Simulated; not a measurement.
# MgSc2Br: one candidate of a structure search, part 3 of 4

Where does this trial cell of MgSc2Br go when cell and atoms are let free?

DFT PBE, scalar-relativistic, plane waves, PAW.

## 5. Spin check on a coarse mesh

File input.yaml:

```yaml
crystal:
  lattice:
    - [1.7477083845, -5.799896233, 0.0]
    - [1.7477083845, 5.799896233, 0.0]
    - [0.0, 0.0, 8.7524920433]
  atoms:
    - { symbol: Mg, position: [0.456888325, 0.543111675, 0.75] }
    - { symbol: Mg, position: [0.543111675, 0.456888325, 0.25] }
    - { symbol: Sc, position: [0.1338123601, 0.8661876399, 0.9704348905], spin: 1.0 }
    - { symbol: Sc, position: [0.8661876399, 0.1338123601, 0.0295651095], spin: 1.0 }
    - { symbol: Sc, position: [0.8661876399, 0.1338123601, 0.4704348905], spin: 1.0 }
    - { symbol: Sc, position: [0.1338123601, 0.8661876399, 0.5295651095], spin: 1.0 }
    - { symbol: Br, position: [0.7245595942, 0.2754404058, 0.75] }
    - { symbol: Br, position: [0.2754404058, 0.7245595942, 0.25] }
basis:
  ecutwfc: 420
kpoints:
  mp_grid: { grid: [6, 6, 2] }
hamiltonian:
  xc: pbe
scf:
  occupations: { method: gaussian, width: 0.1 }
  lower_state_search: "off"
output:
  forces: true
  stress: true
  eigenvalues: true
  populations: true
magnetization:
  spin_polarized: true
```

Command:

```sh
dft run input.yaml --threads 1 --pin off --max-ram 2560MiB --backend cpu --events-out ev --progress --plain --runs-dir out
```

The program printed (excerpt; [...] marks lines left out):

```text
[...]
SCF converged after 16 iterations
Magnetization: -0.0000 μB (39.0000 up, 39.0000 down)
Absolute magnetization: 0.0000 μB (∫|ρ↑−ρ↓|, with the PAW one-centre terms)
Spin contamination: 0.0000 ħ² per cell (⟨S²⟩ above its minimum at these occupations)
[...]
Free energy (F): -17960.162364 eV
[...]
E sigma→0 (E₀):  -17960.153147 eV
Entropy (-TS):   -0.018433 eV (-2.304 meV/atom)
Fermi energy:    9.330163 eV
[...]
  P = ⅓ Tr σ = 0.0156 GPa (0.156 kbar)
--- Band table (eV; the first three rows and the last of 52) ---
[...]
--- Löwdin populations: 8 sites ---
  site symbol       q [e]    m [muB]
     0     Mg      9.1073    -0.0000
     1     Mg      9.1073    -0.0000
     2     Sc     11.0222    -0.0000
     3     Sc     11.0222    -0.0000
     4     Sc     11.0222    -0.0000
     5     Sc     11.0222    -0.0000
     6     Br      7.1019    -0.0000
     7     Br      7.1019    -0.0000
  spilling = 0.019136 (of n_electrons = 78.000000)
```

Wall time 98 s (1 thread of Arm Neoverse N1, shared host); peak memory 0.68 GiB.

By site:

```tsv
atom	Löwdin electrons
Mg1	9.11
Mg2	9.11
Sc3	11.02
Sc4	11.02
Sc5	11.02
Sc6	11.02
Br7	7.10
Br8	7.10
```

The Löwdin counts miss 1.49 of the 78 electrons, which the atomic orbitals do not span, so they are no charges.

The same cell is solved with trial moments on Sc. The largest site moment that stays is 0.00 μB and the cell's total 0.00 μB. The workflow keeps spin only above 0.25 μB on a site, so the next run goes without spin.

## 6. Relaxation on the finer mesh

The end of the coarse run is made exact in the group found at a tolerance of 0.06 Å and reduced to its primitive cell.

File input.yaml:

```yaml
crystal:
  lattice:
    - [1.7477083845, -5.799896233, 0.0]
    - [1.7477083845, 5.799896233, 0.0]
    - [0.0, 0.0, 8.7524920433]
  atoms:
    - { symbol: Mg, position: [0.456888325, 0.543111675, 0.75] }
    - { symbol: Mg, position: [0.543111675, 0.456888325, 0.25] }
    - { symbol: Sc, position: [0.1338123601, 0.8661876399, 0.9704348905] }
    - { symbol: Sc, position: [0.8661876399, 0.1338123601, 0.0295651095] }
    - { symbol: Sc, position: [0.8661876399, 0.1338123601, 0.4704348905] }
    - { symbol: Sc, position: [0.1338123601, 0.8661876399, 0.5295651095] }
    - { symbol: Br, position: [0.7245595942, 0.2754404058, 0.75] }
    - { symbol: Br, position: [0.2754404058, 0.7245595942, 0.25] }
basis:
  ecutwfc: 420
kpoints:
  mp_grid: { grid: [12, 12, 4] }
hamiltonian:
  xc: pbe
scf:
  occupations: { method: gaussian, width: 0.1 }
output:
  forces: true
  stress: true
  eigenvalues: true
  write_density: true
  write_potential: true
  elf: true
  volumetric_format: npy
relax:
  adjacent_minimum: "off"
  f_tol: 0.01
  max_steps: 80
  cell: { stress_tol: 0.05 }
```

Command:

```sh
dft run input.yaml --threads 1 --pin off --max-ram 2560MiB --backend cpu --events-out ev --progress --plain --runs-dir out
```

The program printed:

```text
Warning: RAYON_NUM_THREADS=1 ignored (pool sized by the plan → 1); use --threads N
[... 10 set-up lines as earlier in the session ...]
Crystal: 8 atoms, lattice volume = 177.440 Å³
Basis set: ecut = 420 eV, 3451 PW (Γ), exchange–correlation on 90×90×120 points (8 copies of the dense FFT grid, shifted against one another)
Bands: 47, of which v1, the nominal top of the filled ones, is band 39 counted from 1 (38 counted from 0)
[... 1 set-up line as earlier in the session ...]
Space group: Cmcm (ITA 63), of the structure as read, at distance tolerance 5.6e-5 Å
k-points: 129 of 576
[... 10 set-up lines as earlier in the session ...]
SCF iter   1: F=—  HF=-17960.168041 eV  |F-HF|=—  |Δ(HF+E_count)|=         —  Δρ=5.40e-3  dr2=1.21e-1  ethr=1.77e-3  ⟨swp⟩=8.5  Hψ=26919  notcnv=0
preconditioner: auto → Kerker (q_TF=auto, 2.379 Å⁻¹)  [metal: Δε(μ)=0.004 eV  Ē_g=4.770 eV  σ=0.100 eV  W_gap=0.02  n_scr=42 (ndim 8)  ℏωp=14.2 eV  f_vac=0.000  D(μ)=3.15/eV (n_scr^D=10)]
SCF iter   2: F=—  HF=-17960.158591 eV  |F-HF|=—  |Δ(HF+E_count)|=   9.45e-3  Δρ=3.33e-3  dr2=5.88e-2  ethr=1.55e-4  ⟨swp⟩=1.4  Hψ=7289  notcnv=0  defer=3
SCF iter   3: F=—  HF=-17960.147720 eV  |F-HF|=—  |Δ(HF+E_count)|=   1.09e-2  Δρ=7.65e-4  dr2=1.78e-3  ethr=7.54e-5  ⟨swp⟩=2.0  Hψ=7465  notcnv=0  defer=5
SCF iter   4: F=—  HF=-17960.147375 eV  |F-HF|=—  |Δ(HF+E_count)|=   3.45e-4  Δρ=2.87e-4  dr2=2.92e-4  ethr=2.28e-6  ⟨swp⟩=2.1  Hψ=8126  notcnv=0  defer=4
SCF iter   5: F=—  HF=-17960.147294 eV  |F-HF|=—  |Δ(HF+E_count)|=   8.12e-5  Δρ=8.82e-5  dr2=2.66e-5  ethr=3.74e-7  ⟨swp⟩=2.2  Hψ=8527  notcnv=0  defer=4
SCF iter   6: F=—  HF=-17960.147278 eV  |F-HF|=—  |Δ(HF+E_count)|=   1.62e-5  Δρ=2.18e-5  dr2=1.14e-6  ethr=3.41e-8  ⟨swp⟩=2.0  Hψ=9105  notcnv=0  defer=48
SCF iter   7: F=—  HF=-17960.147278 eV  |F-HF|=—  |Δ(HF+E_count)|=   4.62e-8  Δρ=7.59e-6  dr2=1.24e-7  ethr=1.46e-9  ⟨swp⟩=2.0  Hψ=10925  notcnv=0  defer=50
SCF iter   8: F=-17960.147278 eV  HF=-17960.147278 eV  |F-HF|=8.51e-9  |Δ(HF+E_count)|=   1.89e-8  Δρ=2.09e-6  dr2=1.65e-8  ethr=1.28e-10  ⟨swp⟩=16.6  Hψ=46614  notcnv=0
SCF 1 converged in 8 iterations: F = -17960.147278 eV  dr2 = 1.65e-8
relax step   1: F+E_penalty+E_count = -17960.14727796 eV  Δ(F+E_penalty+E_count) = +0.000e0 eV  max|allowed force component| = 4.239e-2 eV/Å  Δτ_max = 0.0000 Å  P = +0.011 GPa  Ω = 177.440 Å³  (8 SCF iters, dr2 threshold 1.00e-7 eV, accepted)
Crystal: 8 atoms, lattice volume = 177.617 Å³
[... 2 set-up lines as earlier in the session ...]
iter 1 solved again at ethr=1.16e-5 eV; its pass at ethr=3.10e-3 eV (dr2=9.01e-3 eV) is discarded
SCF iter   1: F=—  HF=-17960.149294 eV  |F-HF|=—  |Δ(HF+E_count)|=         —  Δρ=1.01e-3  dr2=8.86e-3  ethr=1.16e-5  ⟨swp⟩=1.9  Hψ=22999  notcnv=0
preconditioner: auto → Kerker (q_TF=auto, 2.379 Å⁻¹)  [metal: Δε(μ)=0.005 eV  Ē_g=4.751 eV  σ=0.100 eV  W_gap=0.03  n_scr=42 (ndim 8)  ℏωp=14.2 eV  f_vac=0.000  D(μ)=3.26/eV (n_scr^D=14)]
SCF iter   2: F=—  HF=-17960.148156 eV  |F-HF|=—  |Δ(HF+E_count)|=   1.14e-3  Δρ=6.37e-4  dr2=3.91e-3  ethr=1.14e-5  ⟨swp⟩=1.0  Hψ=6064  notcnv=0
SCF iter   3: F=—  HF=-17960.147319 eV  |F-HF|=—  |Δ(HF+E_count)|=   8.36e-4  Δρ=1.20e-4  dr2=2.91e-5  ethr=5.02e-6  ⟨swp⟩=2.0  Hψ=7035  notcnv=0
SCF iter   4: F=—  HF=-17960.147309 eV  |F-HF|=—  |Δ(HF+E_count)|=   1.00e-5  Δρ=4.62e-5  dr2=8.17e-6  ethr=3.73e-8  ⟨swp⟩=2.0  Hψ=11158  notcnv=0
SCF iter   5: F=—  HF=-17960.147307 eV  |F-HF|=—  |Δ(HF+E_count)|=   2.31e-6  Δρ=1.46e-5  dr2=1.27e-6  ethr=1.05e-8  ⟨swp⟩=2.5  Hψ=9549  notcnv=0
SCF iter   6: F=-17960.147307 eV  HF=-17960.147307 eV  |F-HF|=8.08e-9  |Δ(HF+E_count)|=   2.72e-7  Δρ=3.74e-6  dr2=3.37e-8  ethr=1.44e-10  ⟨swp⟩=10.3  Hψ=48548  notcnv=0
SCF 2 converged in 6 iterations: F = -17960.147307 eV  dr2 = 3.37e-8
relax step   2: F+E_penalty+E_count = -17960.14730687 eV  Δ(F+E_penalty+E_count) = -2.891e-5 eV  max|allowed force component| = 4.649e-2 eV/Å  Δτ_max = 0.0107 Å  P = +0.001 GPa  Ω = 177.617 Å³  energy of the carried Pulay correction = -2.011e-5 eV  (6 SCF iters, dr2 threshold 1.12e-7 eV, accepted)
Crystal: 8 atoms, lattice volume = 177.553 Å³
iter 1 solved again at ethr=2.65e-6 eV; its pass at ethr=3.10e-3 eV (dr2=2.07e-3 eV) is discarded
SCF iter   1: F=—  HF=-17960.148315 eV  |F-HF|=—  |Δ(HF+E_count)|=         —  Δρ=4.98e-4  dr2=2.05e-3  ethr=2.65e-6  ⟨swp⟩=1.9  Hψ=22734  notcnv=0
preconditioner: auto → Kerker (q_TF=auto, 2.379 Å⁻¹)  [metal: Δε(μ)=0.004 eV  Ē_g=4.745 eV  σ=0.100 eV  W_gap=0.02  n_scr=42 (ndim 8)  ℏωp=14.2 eV  f_vac=0.000  D(μ)=3.43/eV (n_scr^D=14)]
SCF iter   2: F=—  HF=-17960.148049 eV  |F-HF|=—  |Δ(HF+E_count)|=   2.65e-4  Δρ=3.11e-4  dr2=8.94e-4  ethr=2.63e-6  ⟨swp⟩=1.0  Hψ=6064  notcnv=0
SCF iter   3: F=—  HF=-17960.147858 eV  |F-HF|=—  |Δ(HF+E_count)|=   1.91e-4  Δρ=5.37e-5  dr2=6.80e-6  ethr=1.15e-6  ⟨swp⟩=2.0  Hψ=6980  notcnv=0
SCF iter   4: F=—  HF=-17960.147854 eV  |F-HF|=—  |Δ(HF+E_count)|=   4.57e-6  Δρ=2.14e-5  dr2=1.86e-6  ethr=8.72e-9  ⟨swp⟩=2.0  Hψ=11158  notcnv=0
SCF iter   5: F=—  HF=-17960.147853 eV  |F-HF|=—  |Δ(HF+E_count)|=   5.31e-7  Δρ=6.33e-6  dr2=2.53e-7  ethr=2.39e-9  ⟨swp⟩=2.0  Hψ=11020  notcnv=0
SCF iter   6: F=-17960.147853 eV  HF=-17960.147853 eV  |F-HF|=1.38e-9  |Δ(HF+E_count)|=   6.26e-8  Δρ=1.81e-6  dr2=7.39e-9  ethr=1.73e-10  ⟨swp⟩=11.4  Hψ=43581  notcnv=0
SCF 3 converged in 6 iterations: F = -17960.147853 eV  dr2 = 7.39e-9
relax step   3: F+E_penalty+E_count = -17960.14785308 eV  Δ(F+E_penalty+E_count) = -5.462e-4 eV  max|allowed force component| = 2.065e-3 eV/Å  Δτ_max = 0.0056 Å  P = +0.004 GPa  Ω = 177.553 Å³  energy of the carried Pulay correction = -1.278e-5 eV  (6 SCF iters, dr2 threshold 1.35e-7 eV, accepted)
[... 1 set-up line as earlier in the session ...]
iter 1 solved again at ethr=1.65e-6 eV; its pass at ethr=3.10e-3 eV (dr2=1.29e-3 eV) is discarded
SCF iter   1: F=—  HF=-17960.147873 eV  |F-HF|=—  |Δ(HF+E_count)|=         —  Δρ=2.93e-6  dr2=1.12e-8  ethr=1.65e-6  ⟨swp⟩=3.9  Hψ=42087  notcnv=0
eigensolver tolerance schedule: the retry pair's looser diagonalisation over-reported the residual by 115274.92 of it (diagonalisation noise at an unbounded share of the residual, at the tolerance the schedule requests for it); recorded, not acted on — ethr = c·dr2/N_el stays at c = 1.0e-1
preconditioner: auto → Kerker (q_TF=auto, 2.379 Å⁻¹)  [metal: Δε(μ)=0.007 eV  Ē_g=4.745 eV  σ=0.100 eV  W_gap=0.04  n_scr=42 (ndim 8)  ℏωp=14.2 eV  f_vac=0.000  D(μ)=3.39/eV (n_scr^D=14)]
SCF iter   2: F=—  HF=-17960.147866 eV  |F-HF|=—  |Δ(HF+E_count)|=   7.11e-6  Δρ=1.58e-6  dr2=4.84e-9  ethr=1.43e-11  ⟨swp⟩=4.5  Hψ=19338  notcnv=0
SCF iter   3: F=—  HF=-17960.147866 eV  |F-HF|=—  |Δ(HF+E_count)|=  7.28e-11  Δρ=9.15e-7  dr2=2.05e-9  ethr=6.20e-12  ⟨swp⟩=1.2  Hψ=6423  notcnv=0
SCF iter   4: F=—  HF=-17960.147866 eV  |F-HF|=—  |Δ(HF+E_count)|=  5.82e-11  Δρ=2.38e-7  dr2=1.29e-10  ethr=2.63e-12  ⟨swp⟩=2.0  Hψ=8355  notcnv=0
iter 5 did not close the SCF: its close was put off for the readings that it lacked (scf_convergence_deferred on its scf_iter line)
SCF iter   5: F=-17960.147866 eV  HF=-17960.147866 eV  |F-HF|=2.91e-11  |Δ(HF+E_count)|=  1.46e-11  Δρ=1.73e-7  dr2=5.03e-11  ethr=1.00e-12  ⟨swp⟩=1.3  Hψ=6280  notcnv=0
iter 6 did not close the SCF: its close was put off for the readings that it lacked (scf_convergence_deferred on its scf_iter line)
SCF iter   6: F=-17960.147866 eV  HF=-17960.147866 eV  |F-HF|=3.64e-12  |Δ(HF+E_count)|=  1.09e-11  Δρ=7.10e-8  dr2=9.84e-12  ethr=1.00e-12  ⟨swp⟩=1.0  Hψ=6081  notcnv=0
iter 7 did not close the SCF: its close was put off for the readings that it lacked (scf_convergence_deferred on its scf_iter line)
SCF iter   7: F=-17960.147866 eV  HF=-17960.147866 eV  |F-HF|=3.64e-12  |Δ(HF+E_count)|=    0.00e0  Δρ=3.15e-8  dr2=2.05e-12  ethr=1.00e-12  ⟨swp⟩=1.0  Hψ=6069  notcnv=0
iter 8 did not close the SCF: its close was put off for the readings that it lacked (scf_convergence_deferred on its scf_iter line)
SCF iter   8: F=-17960.147866 eV  HF=-17960.147866 eV  |F-HF|=3.64e-12  |Δ(HF+E_count)|=  3.64e-12  Δρ=1.27e-8  dr2=2.25e-13  ethr=1.00e-12  ⟨swp⟩=1.0  Hψ=6070  notcnv=0
SCF iter   9: F=-17960.147866 eV  HF=-17960.147866 eV  |F-HF|=0.00e0  |Δ(HF+E_count)|=  7.28e-12  Δρ=5.16e-9  dr2=3.24e-14  ethr=1.00e-12  ⟨swp⟩=4.4  Hψ=23212  notcnv=0
SCF 4 converged in 9 iterations: F = -17960.147866 eV  dr2 = 3.24e-14
relax step   4: F+E_penalty+E_count = -17960.14786598 eV  Δ(F+E_penalty+E_count) = -1.289e-5 eV  max|allowed force component| = 2.059e-3 eV/Å  Δτ_max = 0.0000 Å  P = +0.004 GPa  Ω = 177.553 Å³  stress off target by 2.45e-2 GPa  SCF on the basis re-selected at this cell (its energy is not comparable with the rows above)  (9 SCF iters)
basis re-selected at this cell: Δ(F+E_penalty+E_count) = -1.289e-5 eV, ΔP = -0.000 GPa vs the last step (what re-selecting the basis moved, of the pressure what is left beyond the Pulay correction that the steps carried, after the strain that the cell walked since its last selection, with what the two solves' SCF thresholds leave and, on support functions, any second-order correction that the steps lacked; it is no measure of the basis error at this ecutwfc). This SCF's stress stands 2.45e-2 GPa from its target on what of the cell is left free (relax.cell.stress_tol is 5.00e-2 GPa) and its largest allowed force component is 2.06e-3 eV/Å (relax.f_tol is 1.00e-2 eV/Å): within both
SCF converged after 9 iterations
Free energy (F): -17960.147866 eV
Harris-Foulkes:  -17960.147866 eV  (|F-HF|=0.00e0)
Internal energy: -17960.130939 eV  (E = F + TS)
E sigma→0 (E₀):  -17960.139402 eV
Entropy (-TS):   -0.016927 eV (-2.116 meV/atom)
Fermi energy:    9.357108 eV
--- Per-component energies (eV) ---
  E_band       = -1329.794441
  E_kinetic    = 1465.907637
  E_local      = -6864.213361  (includes V_loc(G=0)·N_el)
  E_nonlocal   = 667.869494
  E_hartree    = 2373.893119
  E_xc         = -1005.143884
  E_vxc        = -800.244393  (∫ρ·V_xc dr)
  E_paw        = -8902.290726  (= ΣΔE_a)
  E_vpaw       = -546.900092  (= ΣTr[D̂ρ^β])
  E_aug_tail   = 0.000032  (compensation charges beyond the density's cutoff)
  E_ewald      = -5696.153250
  E_smearing   = -0.016927  (= −TS)
  E_closure    = 0.000000  (closes the sum)
  Σ components = -17960.147866   (vs F -17960.147866, Δ=0.00e0)
--- Forces (eV/Å), atoms counted from 1 ---
  atom   1  Mg    -0.00000000     0.00205929     0.00000000
  atom   2  Mg     0.00000000    -0.00205929    -0.00000000
  atom   3  Sc     0.00000000     0.00146769    -0.00070252
  atom   4  Sc    -0.00000000    -0.00146769     0.00070252
  atom   5  Sc    -0.00000000    -0.00146769    -0.00070252
  atom   6  Sc     0.00000000     0.00146769     0.00070252
  atom   7  Br    -0.00000000     0.00199076     0.00000000
  atom   8  Br     0.00000000    -0.00199076    -0.00000000
  max |Σ_I F_I| component: 4.16e-17 eV/Å
--- Stress (GPa, compression-positive) ---
       -0.005314      -0.000000       0.000000
       -0.000000      -0.005756       0.000000
        0.000000       0.000000       0.024462
  P = ⅓ Tr σ = 0.0045 GPa (0.045 kbar)
--- Band table (eV; the first three rows and the last of 129) ---
  k-point 0: bands = ["-66.3887", "-66.3887", "-40.4187", "-40.4173", "-40.3820", "-40.3806", "-33.1999", "-33.1999", "-33.1218", "-33.1218", "-33.1072", "-33.1070", "-19.2137", "-19.1917", "-19.1735", "-19.1718", "-19.1394", "-19.1217", "-18.9545", "-18.9513", "-18.9188", "-18.9161", "-18.8729", "-18.8707", "-8.6444", "-8.5470", "2.0154", "2.4850", "2.8584", "2.9027", "4.6018", "4.6832", "4.8077", "6.0303", "7.5212", "8.1778", "8.5481", "8.9427", "9.7110", "10.1489", "10.2335", "10.5278", "10.7419", "10.8176", "10.9161", "10.9198", "11.0212"]
  k-point 1: bands = ["-66.3887", "-66.3887", "-40.4185", "-40.4175", "-40.3818", "-40.3808", "-33.1999", "-33.1999", "-33.1218", "-33.1218", "-33.1071", "-33.1071", "-19.2101", "-19.1940", "-19.1740", "-19.1735", "-19.1362", "-19.1240", "-18.9541", "-18.9518", "-18.9184", "-18.9165", "-18.8726", "-18.8710", "-8.6303", "-8.5614", "2.1061", "2.5427", "2.6794", "2.8407", "4.6136", "4.6712", "5.0412", "5.8903", "7.5723", "8.0015", "8.7302", "8.9632", "9.6429", "9.9795", "10.2711", "10.4506", "10.7774", "10.8932", "10.9423", "10.9485", "11.0953"]
  k-point 2: bands = ["-66.3887", "-66.3887", "-40.4180", "-40.4180", "-40.3813", "-40.3813", "-33.1999", "-33.1999", "-33.1218", "-33.1218", "-33.1071", "-33.1071", "-19.2015", "-19.2015", "-19.1747", "-19.1747", "-19.1297", "-19.1297", "-18.9530", "-18.9530", "-18.9174", "-18.9174", "-18.8718", "-18.8718", "-8.5960", "-8.5960", "2.3562", "2.3562", "2.6877", "2.6877", "4.6423", "4.6423", "5.5059", "5.5059", "7.7456", "7.7456", "8.9388", "8.9388", "9.6870", "9.6870", "10.3457", "10.3457", "10.8410", "10.8410", "10.9721", "10.9721", "11.0703"]
  k-point 128: bands = ["-66.3887", "-66.3887", "-40.4035", "-40.4035", "-40.3959", "-40.3959", "-33.1999", "-33.1999", "-33.1218", "-33.1218", "-33.1071", "-33.1071", "-19.2004", "-19.2004", "-19.1550", "-19.1550", "-19.0295", "-19.0295", "-18.9958", "-18.9958", "-18.9665", "-18.9665", "-18.9037", "-18.9037", "-8.5885", "-8.5885", "2.1909", "2.1909", "2.4857", "2.4857", "4.6367", "4.6367", "6.6971", "6.6971", "8.1702", "8.1702", "8.7802", "8.7802", "9.1078", "9.1078", "9.8874", "9.8874", "10.4338", "10.4338", "10.5091", "10.5091", "11.2672"]
--- Relaxed structure (3 steps of the walk, 3 accepted, 1 SCFs on fresh bases) ---
  F+E_penalty+E_count = -17960.14786598 eV   max|allowed force component| = 2.059e-3 eV/Å   (the final SCF, on the basis selected at the relaxed cell)
  cell:  # Å, volume = 177.5526 Å³
    - [1.7478867825900826, -5.797288145885523, -1.0535160888994592e-19]
    - [1.7478867825900826, 5.797288145885523, -1.053516088899348e-19]
    - [-5.275989557158619e-19, 8.399367891493548e-33, 8.761103006726419]
  atoms:
    - { symbol: Mg, position: [0.4565236707638585, 0.5434763292361414, 0.75] }
    - { symbol: Mg, position: [0.5434763292361414, 0.4565236707638585, 0.25] }
    - { symbol: Sc, position: [0.13424025972007259, 0.8657597402799274, 0.9703315850638585] }
    - { symbol: Sc, position: [0.8657597402799274, 0.13424025972007259, 0.02966841493614135] }
    - { symbol: Sc, position: [0.8657597402799274, 0.13424025972007259, 0.4703315850638587] }
    - { symbol: Sc, position: [0.13424025972007259, 0.8657597402799274, 0.5296684149361414] }
    - { symbol: Br, position: [0.7242397575050522, 0.2757602424949478, 0.75] }
    - { symbol: Br, position: [0.2757602424949478, 0.7242397575050522, 0.25] }
```

Run time: 8.9 min. Hardware: 1 thread of Arm Neoverse N1, shared host; peak memory 0.98 GiB.

Step by step:

```
step  E - E(step 1) (eV/cell)  largest force component (eV/Å)  pressure (GPa)  volume (Å³)
   1                   0.0000                          0.0424            0.01       177.44
   2                   0.0000                          0.0465            0.00       177.62
   3                  -0.0006                          0.0021            0.00       177.55
   4                  -0.0006                          0.0021            0.00       177.55
```

Step 1 is the start. Step 4 repeats the geometry before it on a plane-wave basis chosen anew for that cell, so its energy need not be comparable with the rows above.

Lengths and angles in the start's conventional setting:

|  | before | after | change |
| --- | --- | --- | --- |
| a (Å) | 3.495 | 3.496 | 0.0 % |
| b (Å) | 11.600 | 11.595 | 0.0 % |
| c (Å) | 8.752 | 8.761 | +0.1 % |
| volume (Å³/atom) | 22.18 | 22.19 | +0.1 % |
| shortest distance (Å) | 2.808 | 2.805 | -0.1 % |
| space group (0.01 Å) | Cmcm | Cmcm | same |

Forces and stress were held to the start's 8 operations: a distortion of lower symmetry was not tested.

The maps below are laid out on this run's own conventional cell (a, b, c = 3.496, 11.595, 8.761 Å).

Density in a lattice plane of the grid's cell (edges 11.59 and 8.76 Å, at 0.000 of the third edge), which holds Mg and Sc and Br.

Ten even steps from '0' (0.06 e/Å³) to '9' (29.15 e/Å³):
```
000000000000000000001200
000000000000000000000000
000000000000010000000000
000000000000192000000000
000000000000010000000000
000000000000000000000000
000000000000000000001200
000210000000000000001200
000210000000000000000000
000000000000000000000000
000000000001000000000000
000000000029100000000000
000000000001000000000000
000000000000000000000000
000210000000000000000000
000210000000000000001200
```
Columns run along the first of these edges and rows up along the second, over one cell in 24 and 16 even steps from the bottom left corner. Atoms in the plane (fractional): Mg at (0.54, 0.75), Mg at (0.46, 0.25), Sc at (0.87, 0.97), Sc at (0.13, 0.03), Sc at (0.13, 0.47), Sc at (0.87, 0.53), Br at (0.28, 0.75), Br at (0.72, 0.25).

ELF in the same plane.

Values, 10 rows by 12 columns:
```
0.49 0.10 0.05 0.47 0.37 0.25 0.60 0.66 0.74 0.23 0.67 0.44
0.79 0.47 0.52 0.47 0.82 0.19 0.27 0.31 0.17 0.06 0.08 0.23
0.79 0.47 0.52 0.47 0.82 0.19 0.27 0.31 0.17 0.06 0.08 0.23
0.49 0.10 0.05 0.47 0.37 0.25 0.60 0.66 0.74 0.23 0.67 0.44
0.22 0.74 0.65 0.28 0.65 0.52 0.65 0.52 0.65 0.28 0.65 0.74
0.49 0.44 0.67 0.23 0.74 0.66 0.60 0.25 0.37 0.47 0.05 0.10
0.79 0.23 0.08 0.06 0.17 0.31 0.27 0.19 0.82 0.47 0.52 0.47
0.79 0.23 0.08 0.06 0.17 0.31 0.27 0.19 0.82 0.47 0.52 0.47
0.49 0.44 0.67 0.23 0.74 0.66 0.60 0.25 0.37 0.47 0.05 0.10
0.22 0.74 0.65 0.28 0.65 0.52 0.65 0.52 0.65 0.28 0.65 0.74
```
Columns run along the first of these edges and rows up along the second, over one cell in 12 and 10 even steps from the bottom left corner. Atoms in the plane (fractional): Mg at (0.54, 0.75), Mg at (0.46, 0.25), Sc at (0.87, 0.97), Sc at (0.13, 0.03), Sc at (0.13, 0.47), Sc at (0.87, 0.53), Br at (0.28, 0.75), Br at (0.72, 0.25).

Both are smooth fields of the valence electrons: close to the nuclei they are not physical.

Maxima of ELF outside the ion cores: 0.89 in the shell around Br, 0.9 Å from Br; 0.82 between the atoms, 2.0 Å from Sc.

(Part 3 of 4 ends here.)
